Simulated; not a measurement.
# F₂H₂MoO₃: single points with varied inputs

Aim: run F₂H₂MoO₃ under a spread of inputs, and see what each costs and gives.

Method: the settings change from run to run; program: unnamed code, Gaussian basis.

## (1) The relaxed structure

The geometry comes from an earlier relaxation with PBE0-D4 in a triple-zeta def2 set; it is a stationary point, not always the lowest conformer. Mo takes a core potential in def2 sets; no spin-orbit term is included.

SMILES `[O]=[Mo]([OH])([OH])([F])[F]`, 8 atoms, charge 0, spin multiplicity 1.

Atoms are counted from 1 here; the program's logs count them from 0.

Bond lengths: O1–Mo2 1.649 Å, Mo2–O3 1.873 Å, Mo2–O4 1.870 Å, Mo2–F5 1.864 Å, Mo2–F6 1.844 Å, O3–H7 0.962 Å, O4–H8 0.962 Å. Angles: O1–Mo2–O3 109.5°, O1–Mo2–O4 98.9°, O1–Mo2–F5 112.4°, O1–Mo2–F6 104.0°, O3–Mo2–O4 90.3°, O3–Mo2–F5 138.0°, O3–Mo2–F6 85.0°, O4–Mo2–F5 85.5°, O4–Mo2–F6 156.9°, F5–Mo2–F6 83.0°, Mo2–O3–H7 119.9°, Mo2–O4–H8 125.3°.

## (2) wB97X/cc-pVTZ-DK

This run has charge -1, multiplicity 2, the search for lower states set to light.

Contents of in.yaml:

```yaml
crystal:
  periodic: [false, false, false]
  atoms:
    - {symbol: O, position_ang: [-1.425687, -0.464781, 1.225327]}
    - {symbol: Mo, position_ang: [-0.363587, 0.268395, 0.198350]}
    - {symbol: O, position_ang: [1.380572, 0.060497, 0.847701]}
    - {symbol: O, position_ang: [-0.095763, -1.144206, -0.998143]}
    - {symbol: F, position_ang: [-1.219451, 1.117535, -1.223633]}
    - {symbol: F, position_ang: [-0.228568, 1.988265, 0.850896]}
    - {symbol: H, position_ang: [1.762344, -0.819521, 0.922051]}
    - {symbol: H, position_ang: [0.282442, -1.063185, -1.878452]}
basis:
  gaussian: {orbitals: cc-pVTZ-DK}
total_charge: -1
magnetization: {spin_polarized: true, initial_magnetization: 1}
hamiltonian: {xc: {name: wB97X}}
scf: {lower_state_search: light}
output: {forces: true}
```

The run is started by

```sh
> dft run in.yaml --threads 4 --pin off --events-out ev --progress --plain --max-ram 10444MiB
```

The program printed:

```text
Functional definition: wB97X
  name "wB97X"
  cite "Chai & Head-Gordon, J. Chem. Phys. 128, 084106 (2008) doi:10.1063/1.2834918"
  cite "Becke, J. Chem. Phys. 107, 8554 (1997) doi:10.1063/1.475007"
  parameter omega = 0.3/bohr
  parameter cx = 0.157706
  parameter cx1 = 0.726479
  parameter cx2 = 1.04760
  parameter cx3 = -5.70635
  parameter cx4 = 13.2794
  parameter css1 = -4.33879
  parameter css2 = 18.2308
  parameter css3 = -31.7430
  parameter css4 = 17.2901
  parameter cos1 = 2.37031
  parameter cos2 = -11.3995
  parameter cos3 = 6.58405
  parameter cos4 = -3.78132
  # The coefficients of nought are those of the uniform gas.
  exchange = spin_sum(e_x_unif_sr(omega)*poly(b97_u_x, 1 - cx, cx1, cx2, cx3, cx4)) + cx*exact_x_sr(omega)
      + exact_x_lr(omega)
  correlation = spin_sum(e_c_pw_same_spin*poly(b97_u_same, 1, css1, css2, css3, css4))
      + integral(e_c_pw_opposite_spin*poly(b97_u_opposite, 1, cos1, cos2, cos3, cos4))
1570 factors; their error is unknown
277 factors; integrals over basis functions are off by at most 1.6e-5 eV
mean field evaluation 1: about -121781.0384 eV, gradient 5.6e1 eV
mean field evaluation 2: about -121748.3148 eV, gradient 1.2e2 eV
mean field evaluation 4: about -121791.1268 eV, gradient 6.7e0 eV
mean field evaluation 8: about -121791.2773 eV, gradient 1.9e-1 eV
mean field evaluation 16: about -121791.4739 eV, gradient 9.0e-3 eV
mean field evaluation 32: about -121790.6137 eV, gradient 6.0e0 eV
mean field -121791.47395026 eV, -4475.7541144459 hartree, gradient 2.6e-5 eV, S^2 0.753167; 2 other end points of the search recorded, 0 dependent functions left out
the calculation of the forces begins
reference -121791.47388205 eV, -4475.7541119393 hartree; 44, 43 occupied and 211, 212 virtual orbitals, 1570 factors
Total energy: -121791.47388205 eV, -4475.7541119393 hartree
Relativity: scalar
Atom 0 at    -1.425687    -0.464781     1.225327 Å, force    -0.960660    -0.496594     1.009569 eV/Å
Atom 1 at    -0.363587     0.268395     0.198350 Å, force    -1.971466    -0.774165     1.470189 eV/Å
Atom 2 at     1.380572     0.060497     0.847701 Å, force     2.561573    -0.292544     1.093404 eV/Å
Atom 3 at    -0.095763    -1.144206    -0.998143 Å, force     1.250195    -2.439302    -2.533692 eV/Å
Atom 4 at    -1.219451     1.117535    -1.223633 Å, force    -0.827936     1.020774    -1.909374 eV/Å
Atom 5 at    -0.228568     1.988265     0.850896 Å, force     0.511956     2.736657     0.921591 eV/Å
Atom 6 at     1.762344    -0.819521     0.922051 Å, force    -0.212581     0.178288    -0.414780 eV/Å
Atom 7 at     0.282442    -1.063185    -1.878452 Å, force    -0.351080     0.066886     0.363094 eV/Å
Dipole moment:     0.389779    -0.319564    -0.297282 e Å
```

It took 31 s on 4 threads of Intel Xeon Platinum 8259CL at 2.50GHz, shared host; peak memory 1.6 GiB.

Largest force 3.733 eV/Å, ⟨S²⟩ 0.753.

## (3) B3LYP5/x2c-TZVPPall

Set apart from the defaults: relativity set to none, the search for lower states set to full.

Changes to in.yaml since step 2:

```diff
@@ -12,7 +12,5 @@
 basis:
-  gaussian: {orbitals: cc-pVTZ-DK}
-total_charge: -1
-magnetization: {spin_polarized: true, initial_magnetization: 1}
-hamiltonian: {xc: {name: wB97X}}
-scf: {lower_state_search: light}
+  gaussian: {orbitals: x2c-TZVPPall}
+hamiltonian: {xc: {name: B3LYP5}, pseudopotentials: {relativity: none}}
+scf: {lower_state_search: full}
 output: {forces: true}
```

The command is unchanged.

The program printed:

```text
Functional definition: B3LYP5
  name "B3LYP5"
  cite "Stephens, Devlin, Chabalowski & Frisch, J. Phys. Chem. 98, 11623 (1994) doi:10.1021/j100096a001"
  cite "Becke, Phys. Rev. A 38, 3098 (1988) doi:10.1103/PhysRevA.38.3098"
  cite "Lee, Yang & Parr, Phys. Rev. B 37, 785 (1988) doi:10.1103/PhysRevB.37.785"
  cite "Vosko, Wilk & Nusair, Can. J. Phys. 58, 1200 (1980) doi:10.1139/p80-159"
  parameter a0 = 0.2
  parameter ax = 0.72
  parameter ac = 0.81
  exchange = (1 - a0 - ax)*slater_x + ax*b88_x + a0*exact_x
  correlation = (1 - ac)*vwn5_c + ac*lyp_c
1549 factors; their error is unknown
mean field evaluation 1: about -118645.6880 eV, gradient 1.2e2 eV
mean field evaluation 2: about -118369.6332 eV, gradient 4.2e2 eV
mean field evaluation 4: about -118661.2240 eV, gradient 6.7e1 eV
mean field evaluation 8: about -118668.3754 eV, gradient 9.9e-1 eV
mean field evaluation 16: about -118668.5287 eV, gradient 3.2e-3 eV
mean field evaluation 32: about -118623.4236 eV, gradient 9.1e1 eV
mean field evaluation 64: about -118668.5287 eV, gradient 2.4e-1 eV
mean field evaluation 96: about -118636.7319 eV, gradient 1.3e2 eV
mean field -118668.52873137 eV, -4360.9879944601 hartree, gradient 5.0e-5 eV, S^2 0.000000; 4 other end points of the search recorded, 0 dependent functions left out
the calculation of the forces begins
reference -118668.52904456 eV, -4360.9880059697 hartree; 43, 43 occupied and 219, 219 virtual orbitals, 1549 factors
WARN: the results are in doubt because the basis set is contracted for relativity, which is off
Total energy: -118668.52904456 eV, -4360.9880059697 hartree
Atom 0 at    -1.425687    -0.464781     1.225327 Å, force     5.753154     4.079215    -5.610086 eV/Å
Atom 1 at    -0.363587     0.268395     0.198350 Å, force    -5.286914    -4.672502     5.535223 eV/Å
Atom 2 at     1.380572     0.060497     0.847701 Å, force     0.168605     0.121072     0.195583 eV/Å
Atom 3 at    -0.095763    -1.144206    -0.998143 Å, force     0.029463    -0.075887     0.046741 eV/Å
Atom 4 at    -1.219451     1.117535    -1.223633 Å, force    -0.476831     0.238356    -0.440194 eV/Å
Atom 5 at    -0.228568     1.988265     0.850896 Å, force     0.001022     0.530202     0.467429 eV/Å
Atom 6 at     1.762344    -0.819521     0.922051 Å, force    -0.211997    -0.055419    -0.112925 eV/Å
Atom 7 at     0.282442    -1.063185    -1.878452 Å, force     0.023498    -0.165037    -0.081772 eV/Å
Dipole moment:     0.477123    -0.542355    -0.288816 e Å
In doubt: the basis set is contracted for relativity, which is off
```

It took 21 s on 4 threads of Intel Xeon Platinum 8259CL at 2.50GHz, shared host; peak memory 1.2 GiB.

Largest force 9.012 eV/Å, dipole 3.74 D. The log holds a warning on this run.

## (4) revPBE/def2-mTZVPP

Set apart from the defaults: charge -1, multiplicity 2, restricted open-shell orbitals.

Changes to in.yaml since step 3:

```diff
@@ -12,5 +12,6 @@
 basis:
-  gaussian: {orbitals: x2c-TZVPPall}
-hamiltonian: {xc: {name: B3LYP5}, pseudopotentials: {relativity: none}}
-scf: {lower_state_search: full}
+  gaussian: {orbitals: def2-mTZVPP}
+total_charge: -1
+magnetization: {spin_polarized: false, initial_magnetization: 1}
+hamiltonian: {xc: {name: revPBE}}
 output: {forces: true}
```

The command is unchanged.

The program printed:

```text
Functional definition: revPBE
  name "revPBE"
  cite "Zhang & Yang, Phys. Rev. Lett. 80, 890 (1998) doi:10.1103/PhysRevLett.80.890"
  cite "Perdew, Burke & Ernzerhof, Phys. Rev. Lett. 77, 3865 (1996) doi:10.1103/PhysRevLett.77.3865"
  parameter kappa = 1.245
  parameter beta = 0.06672455060314922
  exchange = pbe_x(kappa = kappa, mu = beta*pi^2/3)
  correlation = pbe_c(beta = beta)
1168 factors; their error is unknown
mean field evaluation 1: about -13460.2140 eV, gradient 8.8e1 eV
mean field evaluation 2: about -13246.4394 eV, gradient 3.3e2 eV
mean field evaluation 4: about -13469.9827 eV, gradient 3.9e1 eV
mean field evaluation 8: about -13472.6076 eV, gradient 4.9e0 eV
mean field evaluation 16: about -13472.6391 eV, gradient 6.8e-3 eV
mean field evaluation 32: about -13325.9829 eV, gradient 2.0e2 eV
mean field evaluation 64: about -13434.8231 eV, gradient 8.1e1 eV
mean field -13472.63913950 eV, -495.1103562937 hartree, gradient 7.3e-5 eV, S^2 0.750000; 3 other end points of the search recorded, 0 dependent functions left out
the calculation of the forces begins
reference -13472.63923977 eV, -495.1103599787 hartree; 30, 29 occupied and 133, 134 virtual orbitals, 1168 factors
Total energy: -13472.63923977 eV, -495.1103599787 hartree
Atom 0 at    -1.425687    -0.464781     1.225327 Å, force    -2.881000    -1.834589     2.890443 eV/Å
Atom 1 at    -0.363587     0.268395     0.198350 Å, force    -0.424275    -0.057563     0.130673 eV/Å
Atom 2 at     1.380572     0.060497     0.847701 Å, force     2.985269     0.384923     1.438036 eV/Å
Atom 3 at    -0.095763    -1.144206    -0.998143 Å, force     1.046685    -3.243059    -2.396460 eV/Å
Atom 4 at    -1.219451     1.117535    -1.223633 Å, force    -1.361105     1.494194    -2.719684 eV/Å
Atom 5 at    -0.228568     1.988265     0.850896 Å, force     0.543728     3.748317     1.345373 eV/Å
Atom 6 at     1.762344    -0.819521     0.922051 Å, force     0.159192    -0.642003    -0.395879 eV/Å
Atom 7 at     0.282442    -1.063185    -1.878452 Å, force    -0.068495     0.149779    -0.292501 eV/Å
Dipole moment:     0.336388    -0.298955    -0.271910 e Å
```

Run time: 6 s. Hardware: 4 threads of Intel Xeon Platinum 8259CL at 2.50GHz, shared host.

Largest force 4.474 eV/Å.

## (5) B3LYP/def2-TZVPD

This run has atoms shaken by 0.03 Å, D3(BJ) dispersion, relativity set to scalar.

Contents of in.yaml:

```yaml
crystal:
  periodic: [false, false, false]
  atoms:
    - {symbol: O, position_ang: [-1.430334, -0.467968, 1.224217]}
    - {symbol: Mo, position_ang: [-0.374838, 0.342129, 0.163197]}
    - {symbol: O, position_ang: [1.392344, 0.132776, 0.872961]}
    - {symbol: O, position_ang: [-0.025698, -1.130084, -1.019802]}
    - {symbol: F, position_ang: [-1.219803, 1.150734, -1.235342]}
    - {symbol: F, position_ang: [-0.203205, 2.017603, 0.907456]}
    - {symbol: H, position_ang: [1.776526, -0.820455, 0.897157]}
    - {symbol: H, position_ang: [0.268873, -1.039973, -1.903002]}
basis:
  gaussian: {orbitals: def2-TZVPD}
hamiltonian: {xc: {name: B3LYP}, dispersion: d3bj, pseudopotentials: {relativity: scalar}}
output: {forces: true}
```

Launched as before.

The program printed:

```text
Functional definition: B3LYP
  name "B3LYP"
  cite "Stephens, Devlin, Chabalowski & Frisch, J. Phys. Chem. 98, 11623 (1994) doi:10.1021/j100096a001"
  cite "Becke, Phys. Rev. A 38, 3098 (1988) doi:10.1103/PhysRevA.38.3098"
  cite "Lee, Yang & Parr, Phys. Rev. B 37, 785 (1988) doi:10.1103/PhysRevB.37.785"
  cite "Vosko, Wilk & Nusair, Can. J. Phys. 58, 1200 (1980) doi:10.1139/p80-159"
  parameter a0 = 0.2
  parameter ax = 0.72
  parameter ac = 0.81
  exchange = (1 - a0 - ax)*slater_x + ax*b88_x + a0*exact_x
  correlation = (1 - ac)*vwn_rpa_c + ac*lyp_c
1419 factors; their error is unknown
mean field evaluation 1: about -13457.1659 eV, gradient 1.3e2 eV
mean field evaluation 2: about -13132.5176 eV, gradient 4.1e2 eV
mean field evaluation 4: about -13472.6673 eV, gradient 7.9e1 eV
mean field evaluation 8: about -13482.9504 eV, gradient 1.1e0 eV
mean field evaluation 16: about -13483.0279 eV, gradient 1.5e-2 eV
mean field -13483.02788492 eV, -495.4921356462 hartree, gradient 1.5e-5 eV, S^2 0.000000; 0 other end points of the search recorded, 0 dependent functions left out
the calculation of the forces begins
reference -13483.02820800 eV, -495.4921475194 hartree; 29, 29 occupied and 229, 229 virtual orbitals, 1419 factors
Total energy: -13483.34417431 eV, -495.5037590671 hartree
Relativity: scalar
Atom 0 at    -1.430334    -0.467968     1.224217 Å, force     1.077653     1.065960    -1.339842 eV/Å
Atom 1 at    -0.374838     0.342129     0.163197 Å, force     0.250461    -2.920604     2.416044 eV/Å
Atom 2 at     1.392344     0.132776     0.872961 Å, force     0.544055    -2.228063    -0.213833 eV/Å
Atom 3 at    -0.025698    -1.130084    -1.019802 Å, force    -0.750607     0.431758     1.818695 eV/Å
Atom 4 at    -1.219803     1.150734    -1.235342 Å, force    -0.595602     0.667435    -0.953588 eV/Å
Atom 5 at    -0.203205     2.017603     0.907456 Å, force    -0.139887     0.497620    -0.059231 eV/Å
Atom 6 at     1.776526    -0.820455     0.897157 Å, force    -0.990906     2.327033    -0.148317 eV/Å
Atom 7 at     0.268873    -1.039973    -1.903002 Å, force     0.604833     0.158861    -1.519928 eV/Å
Dipole moment:     0.374830    -0.363456    -0.399387 e Å
```

Wall time 7 s (4 threads of Intel Xeon Platinum 8259CL at 2.50GHz, shared host); peak memory 0.81 GiB.

Largest force 3.799 eV/Å, dipole 3.16 D.

## (6) revPBE0/STO-3G

This run has atoms shaken by 0.15 Å, D3(BJ) with three-body dispersion.

Contents of in.yaml:

```yaml
crystal:
  periodic: [false, false, false]
  atoms:
    - {symbol: O, position_ang: [-1.609604, -0.441149, 1.275065]}
    - {symbol: Mo, position_ang: [-0.391862, -0.129408, 0.114968]}
    - {symbol: O, position_ang: [1.527932, 0.250583, 0.704189]}
    - {symbol: O, position_ang: [-0.068510, -1.077626, -1.026066]}
    - {symbol: F, position_ang: [-1.271391, 1.467938, -1.230483]}
    - {symbol: F, position_ang: [-0.248726, 2.285622, 0.550954]}
    - {symbol: H, position_ang: [1.832422, -0.858613, 1.098875]}
    - {symbol: H, position_ang: [0.470678, -1.079407, -2.053511]}
basis:
  gaussian: {orbitals: STO-3G}
hamiltonian: {xc: {name: revPBE0}, dispersion: d3bjatm}
output: {forces: true}
```

Same command.

The program printed:

```text
Functional definition: revPBE0
  name "revPBE0"
  cite "Zhang & Yang, Phys. Rev. Lett. 80, 890 (1998) doi:10.1103/PhysRevLett.80.890"
  cite "Adamo & Barone, J. Chem. Phys. 110, 6158 (1999) doi:10.1063/1.478522"
  cite "Perdew, Burke & Ernzerhof, Phys. Rev. Lett. 77, 3865 (1996) doi:10.1103/PhysRevLett.77.3865"
  parameter a = 0.25
  parameter kappa = 1.245
  parameter beta = 0.06672455060314922
  exchange = (1 - a)*pbe_x(kappa = kappa, mu = beta*pi^2/3) + a*exact_x
  correlation = pbe_c(beta = beta)
729 factors; integrals over basis functions are off by at most 3.4e-4 eV
mean field evaluation 1: about -118564.1104 eV, gradient 7.4e1 eV
mean field evaluation 2: about -117851.4928 eV, gradient 3.1e2 eV
mean field evaluation 4: about -118575.0958 eV, gradient 5.8e1 eV
mean field evaluation 8: about -118585.5881 eV, gradient 8.3e0 eV
mean field evaluation 16: about -118585.7854 eV, gradient 2.4e-2 eV
mean field -118585.78539445 eV, -4357.9472329136 hartree, gradient 2.9e-5 eV, S^2 0.000000; 0 other end points of the search recorded, 0 dependent functions left out
the calculation of the forces begins
reference -118585.78541321 eV, -4357.9472336030 hartree; 43, 43 occupied and 11, 11 virtual orbitals, 729 factors
Total energy: -118586.14621204 eV, -4357.9604927156 hartree
Atom 0 at    -1.609604    -0.441149     1.275065 Å, force     2.745452    -0.990912    -2.858368 eV/Å
Atom 1 at    -0.391862    -0.129408     0.114968 Å, force    -5.216884    27.407275    18.234112 eV/Å
Atom 2 at     1.527932     0.250583     0.704189 Å, force    -2.134216    -5.737078     1.198485 eV/Å
Atom 3 at    -0.068510    -1.077626    -1.026066 Å, force     5.857399   -14.998947   -20.750413 eV/Å
Atom 4 at    -1.271391     1.467938    -1.230483 Å, force     1.504044    -5.021102     2.277700 eV/Å
Atom 5 at    -0.248726     2.285622     0.550954 Å, force     0.372538    -4.766665     0.044447 eV/Å
Atom 6 at     1.832422    -0.858613     1.098875 Å, force    -1.171238     4.534680    -1.615461 eV/Å
Atom 7 at     0.470678    -1.079407    -2.053511 Å, force    -1.957094    -0.427252     3.469498 eV/Å
Dipole moment:     0.325083    -1.063130    -0.543344 e Å
```

Wall time 1.5 s (4 threads of Intel Xeon Platinum 8259CL at 2.50GHz, shared host).

Largest force 33.330 eV/Å, dipole 5.94 D.

## (7) RPA/def2-mTZVPP

Set apart from the defaults: correlated electrons set to all.

Contents of in.yaml:

```yaml
crystal:
  periodic: [false, false, false]
  atoms:
    - {symbol: O, position_ang: [-1.425687, -0.464781, 1.225327]}
    - {symbol: Mo, position_ang: [-0.363587, 0.268395, 0.198350]}
    - {symbol: O, position_ang: [1.380572, 0.060497, 0.847701]}
    - {symbol: O, position_ang: [-0.095763, -1.144206, -0.998143]}
    - {symbol: F, position_ang: [-1.219451, 1.117535, -1.223633]}
    - {symbol: F, position_ang: [-0.228568, 1.988265, 0.850896]}
    - {symbol: H, position_ang: [1.762344, -0.819521, 0.922051]}
    - {symbol: H, position_ang: [0.282442, -1.063185, -1.878452]}
basis:
  gaussian: {orbitals: def2-mTZVPP}
hamiltonian: {xc: {name: HF}}
correlation: {method: rpa, electrons: all}
```

Same command.

The program printed:

```text
Functional definition: HF
  name "HF"
  cite "Fock, Z. Phys. 61, 126 (1930) doi:10.1007/BF01340294"
  parent pbe
  exchange = exact_x
  correlation = 0
1543 factors; integrals over basis functions are off by at most 1.1e-3 eV
mean field evaluation 1: about -13384.6695 eV, gradient 9.0e1 eV
mean field evaluation 2: about -13384.7123 eV, gradient 9.1e1 eV
mean field evaluation 4: about -13397.8497 eV, gradient 1.9e1 eV
mean field evaluation 8: about -13398.4709 eV, gradient 1.3e0 eV
mean field evaluation 16: about -13398.4775 eV, gradient 9.8e-7 eV
mean field -13398.47745455 eV, -492.3849646404 hartree, gradient 1.4e-6 eV, S^2 0.000000; 0 other end points of the search recorded, 0 dependent functions left out
reference -13398.47745455 eV, -492.3849646404 hartree; 29, 29 occupied and 134, 134 virtual orbitals, 1543 factors
Total energy: -13444.01864313 eV, -494.0585724520 hartree
```

It took 3.7 s on 4 threads of Intel Xeon Platinum 8259CL at 2.50GHz, shared host.

## (8) BLYP/def2-SVP

Options: relativity set to none.

Changes to in.yaml since step 7:

```diff
@@ -12,4 +12,4 @@
 basis:
-  gaussian: {orbitals: def2-mTZVPP}
-hamiltonian: {xc: {name: HF}}
-correlation: {method: rpa, electrons: all}
+  gaussian: {orbitals: def2-SVP}
+hamiltonian: {xc: {name: BLYP}, pseudopotentials: {relativity: none}}
+output: {forces: true}
```

The command is unchanged.

The program printed:

```text
Functional definition: BLYP
  name "BLYP"
  cite "Becke, Phys. Rev. A 38, 3098 (1988) doi:10.1103/PhysRevA.38.3098"
  cite "Lee, Yang & Parr, Phys. Rev. B 37, 785 (1988) doi:10.1103/PhysRevB.37.785"
  parameter beta = 0.0042
  parameter a = 0.04918
  parameter b = 0.132
  parameter c = 0.2533
  parameter d = 0.349
  exchange = b88_x(beta = beta)
  correlation = lyp_c(a = a, b = b, c = c, d = d)
1144 factors; their error is unknown
mean field evaluation 1: about -13433.7608 eV, gradient 1.2e2 eV
mean field evaluation 2: about -13111.8298 eV, gradient 3.5e2 eV
mean field evaluation 4: about -13453.8155 eV, gradient 4.9e1 eV
mean field evaluation 8: about -13458.2723 eV, gradient 3.2e0 eV
mean field evaluation 16: about -13458.2477 eV, gradient 7.1e-2 eV
mean field -13458.24766129 eV, -494.5814792244 hartree, gradient 6.7e-5 eV, S^2 0.000000; 0 other end points of the search recorded, 0 dependent functions left out
the calculation of the forces begins
reference -13458.24806973 eV, -494.5814942342 hartree; 29, 29 occupied and 82, 82 virtual orbitals, 1144 factors
Total energy: -13458.24806973 eV, -494.5814942342 hartree
Atom 0 at    -1.425687    -0.464781     1.225327 Å, force    -1.516241    -1.077163     1.480304 eV/Å
Atom 1 at    -0.363587     0.268395     0.198350 Å, force     0.781200     0.773156    -0.812214 eV/Å
Atom 2 at     1.380572     0.060497     0.847701 Å, force     0.624829     0.538924     0.264276 eV/Å
Atom 3 at    -0.095763    -1.144206    -0.998143 Å, force    -0.186527    -0.904832     0.048073 eV/Å
Atom 4 at    -1.219451     1.117535    -1.223633 Å, force    -0.469030     0.420606    -0.727695 eV/Å
Atom 5 at    -0.228568     1.988265     0.850896 Å, force     0.049686     0.957993     0.404988 eV/Å
Atom 6 at     1.762344    -0.819521     0.922051 Å, force     0.374564    -0.731831     0.120812 eV/Å
Atom 7 at     0.282442    -1.063185    -1.878452 Å, force     0.341519     0.023145    -0.778545 eV/Å
Dipole moment:     0.510392    -0.506649    -0.335728 e Å
```

Wall time 1.4 s (4 threads of Intel Xeon Platinum 8259CL at 2.50GHz, shared host).

Largest force 2.377 eV/Å, dipole 3.81 D.

(Part 1 of 2 ends here.)
